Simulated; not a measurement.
# AlGeF+ (doublet): correlated methods under varied settings

What do other methods and options give for AlGeF+ (doublet) at this geometry, and how long do they take?

Method: the settings change from run to run; program: unnamed code, Gaussian basis.

37 further runs of the same task are left out: 10 for a known fault of the program, 13 that didn't finish, 14 set aside as unsound or not needed. Runs told in other sessions of the task aren't counted.

### 1 What is computed

The geometry is a PBE0/def2-TZVP stationary point (not a proven minimum) of the parent state, kept for this charge and spin. No spin-orbit coupling is included. The filled d shell of Ge may be among the frozen orbitals whatever the setting's name suggests.

3 atoms, charge 1, spin multiplicity 2.

Atoms are counted from 1 here; the program's logs count them from 0.

Bond lengths: F1–Al2 1.648 Å, Al2–Ge3 2.413 Å. Angles: F1–Al2–Ge3 180.0°.

### 2 BCCD(T) on ROHF/def2-SVP

The input, in.yaml:

```yaml
crystal:
  periodic: [false, false, false]
  atoms:
    - {symbol: F, position_ang: [0.000000, 0.000000, -1.903100]}
    - {symbol: Al, position_ang: [0.000000, 0.000000, -0.254900]}
    - {symbol: Ge, position_ang: [0.000000, 0.000000, 2.158000]}
basis:
  gaussian: {orbitals: def2-SVP}
total_charge: 1
magnetization: {spin_polarized: false, initial_magnetization: 1}
hamiltonian: {pseudopotentials: {relativity: none}}
correlation: {method: bccd_t, electrons: outside_noble_gas}
accuracy: high
scf: {lower_state_search: off}
```

Started as:

```sh
$ dft run in.yaml --threads 1 --pin off --events-out ev --progress --plain --max-ram 2393MiB
```

Output, cut to the lines that bear on the results:

```text
Functional definition: HF
  name "HF"
  cite "Fock, Z. Phys. 61, 126 (1930) doi:10.1007/BF01340294"
  parent pbe
[...]
1066 factors; integrals over basis functions are off by at most 7.8e-9 eV
[...]
mean field -65744.67315702 eV, -2416.0721751803 hartree, gradient 3.3e-8 eV, S^2 0.750000; 0 other end points of the search recorded, 0 dependent functions left out
20 core orbitals not correlated: weight in the atoms' cores, before any rotation towards them, 1.000 or more for the frozen orbitals, at most 0.000 for the correlated occupied ones
reference -65744.67315702 eV, -2416.0721751803 hartree; 7, 6 occupied and 37, 38 virtual orbitals, 1066 factors
second order -7.61981586 eV of doubles, -0.04594740 eV of singles
cycle   1  -7.91274182 eV  change   -2.5e-1 eV  update   9.6e-2
[...]
cycle  25  -8.24978485 eV  change  -3.7e-10 eV  update   1.2e-9
perturbative correction -0.21491339 eV, -0.0078979213 hartree
Total energy: -65753.13785525 eV, -2416.3832471030 hartree
Checks for a lower state left out: stability, starts, cluster_reference, orbital_swaps, neighbouring_geometries, increment
```

Run time: 8.5 s. Hardware: 1 thread of Arm Neoverse N1, shared host.

From the report: correlation -8.4647 eV; largest double amplitude 0.08.

### 3 BCCD(T) on ROHF/cc-pVDZ

The input, in.yaml:

```yaml
crystal:
  periodic: [false, false, false]
  atoms:
    - {symbol: F, position_ang: [0.000000, 0.000000, -1.903100]}
    - {symbol: Al, position_ang: [0.000000, 0.000000, -0.254900]}
    - {symbol: Ge, position_ang: [0.000000, 0.000000, 2.158000]}
basis:
  gaussian: {orbitals: cc-pVDZ, point_charges: [{charge: 1.00, position_ang: [3.606, 0.544, -0.151]}]}
total_charge: 1
magnetization: {spin_polarized: false, initial_magnetization: 1}
correlation: {method: bccd_t, electrons: outside_noble_gas, diis_vectors: 1}
output: {forces: true}
```

Launched as before.

Output, cut to the lines that bear on the results:

```text
Functional definition: HF
  name "HF"
  cite "Fock, Z. Phys. 61, 126 (1930) doi:10.1007/BF01340294"
  parent pbe
[...]
638 factors; integrals over basis functions are off by at most 7.2e-4 eV
[...]
mean field -65751.88104715 eV, -2416.3370602572 hartree, gradient 2.8e-6 eV, S^2 0.750000; 8 other end points of the search recorded, 0 dependent functions left out
[...]
determinant -65751.88104715 eV, -2416.3370602572 hartree, with singles and doubles -65760.20623415 eV, -2416.6430052364 hartree
determinant -65751.60163476 eV, -2416.3267920410 hartree, with singles and doubles -65759.94782839 eV, -2416.6335089998 hartree
determinant -65749.24353021 eV, -2416.2401332974 hartree, with singles and doubles -65757.67958321 eV, -2416.5501525268 hartree
determinant -65748.92536683 eV, -2416.2284410086 hartree, with singles and doubles -65757.39595973 eV, -2416.5397295563 hartree
[...]
20 core orbitals not correlated: weight in the atoms' cores, before any rotation towards them, 1.000 or more for the frozen orbitals, at most 0.000 for the correlated occupied ones
reference -65751.88104715 eV, -2416.3370602572 hartree; 7, 6 occupied and 32, 33 virtual orbitals, 638 factors
second order -7.68394159 eV of doubles, -0.04155352 eV of singles
cycle   1  -8.29396202 eV  change    3.1e-2 eV  update   1.3e-2
[...]
cycle  24  -8.29585258 eV  change    4.4e-8 eV  update   1.2e-7
perturbative correction -0.23874963 eV, -0.0087738871 hartree
[...]
Total energy: -65760.41564937 eV, -2416.6507011035 hartree
Atom 0 at     0.000000     0.000000    -1.903100 Å, force     0.174686     0.026353    -0.671909 eV/Å
Atom 1 at     0.000000     0.000000    -0.254900 Å, force    -0.682541    -0.102968    -1.515664 eV/Å
Atom 2 at     0.000000     0.000000     2.158000 Å, force    -0.144780    -0.021842     2.345490 eV/Å
Dipole moment:    -0.368291    -0.055560     0.540117 e Å
```

Wall time 38 s (1 thread of Arm Neoverse N1, shared host).

From the report: correlation -8.5346 eV; largest double amplitude 0.08.

### 4 NEVPT2(5,5)/cc-pVDZ

The input, in.yaml:

```yaml
crystal:
  periodic: [false, false, false]
  atoms:
    - {symbol: F, position_ang: [0.000000, 0.000000, -1.903100]}
    - {symbol: Al, position_ang: [0.000000, 0.000000, -0.254900]}
    - {symbol: Ge, position_ang: [0.000000, 0.000000, 2.158000]}
basis:
  gaussian: {orbitals: cc-pVDZ}
total_charge: 1
magnetization: {spin_polarized: false, initial_magnetization: 1}
correlation: {method: sc_nevpt2, electrons: outside_noble_gas, active_space: {window: {electrons: 5, orbitals: 5}}}
```

Launched as before.

Output, cut to the lines that bear on the results:

```text
Functional definition: HF
  name "HF"
  cite "Fock, Z. Phys. 61, 126 (1930) doi:10.1007/BF01340294"
  parent pbe
[...]
638 factors; integrals over basis functions are off by at most 7.2e-4 eV
[...]
mean field -65755.42745792 eV, -2416.4673884489 hartree, gradient 1.3e-6 eV, S^2 0.750000; 2 other end points of the search recorded, 0 dependent functions left out
reference -65755.42745792 eV, -2416.4673884489 hartree; 27, 26 occupied and 32, 33 virtual orbitals, 638 factors
state -65756.83297149 eV, -2416.5190401202 hartree
state -65756.83297149 eV, -2416.5190401202 hartree; corrected -65762.78119902 eV, -2416.7376334497 hartree
state -65756.29006391 eV, -2416.4990886344 hartree
state -65756.29006391 eV, -2416.4990886344 hartree; corrected -65763.04595421 eV, -2416.7473630236 hartree
state -65756.29006391 eV, -2416.4990886344 hartree; corrected -65763.04595421 eV, -2416.7473630236 hartree
state -65756.15978948 eV, -2416.4943011373 hartree
state -65756.15978948 eV, -2416.4943011373 hartree; corrected -65763.18297676 eV, -2416.7523985096 hartree
state -65756.15978948 eV, -2416.4943011373 hartree; corrected -65763.18297676 eV, -2416.7523985096 hartree
WARN: the results are in doubt because another end's mean lies 0.673 eV lower, and its corrected mean 0.402 eV higher
Total energy: -65763.18297676 eV, -2416.7523985096 hartree
In doubt: another end's mean lies 0.673 eV lower, and its corrected mean 0.402 eV higher
```

It took 45 s on 1 thread of Arm Neoverse N1, shared host.

From the report: 48 determinants; active occupations 1.99, 1.93, 1.00, 0.05, 0.03. Mind the lines of doubt at the end of the log.

### 5 All runs side by side

Where basis and cores are those of an earlier UCCSDT(Q)/cc-pVDZ run (-65763.9408 eV), and the records show the same count of frozen orbitals and kind of state, the miss against it is given; a blank cell means that this couldn't be shown. † marks a result that the program doubts.

```
                                          level         correlated  functions  energy (eV)  from UCCSDT(Q) (meV)   time
                       BCCD(T) on ROHF/def2-SVP  outside noble gas         64  -65753.1379                        8.5 s
BCCD(T) on ROHF/cc-pVDZ (beside a point charge)  outside noble gas         59  -65760.4156                         38 s
                          NEVPT2(5,5)/cc-pVDZ †  outside noble gas         59  -65763.1830                 757.8   45 s
```

### 6 Outcome

```
quantity                            value
    runs                                3
quickest  BCCD(T) on ROHF/def2-SVP, 8.5 s
 slowest      NEVPT2(5,5)/cc-pVDZ †, 45 s
```

Total energies in different bases, with other cores or another treatment of relativity can't be set against each other. «valence» and «outside noble gas» are the program's key words; the logs give how many orbitals each freezes, and for Ga to Kr the 3d shell needn't follow the word's plain sense. NEVPT2(5,5)/cc-pVDZ † took 5 times as long as BCCD(T) on ROHF/def2-SVP; the jobs differ in more than the method.
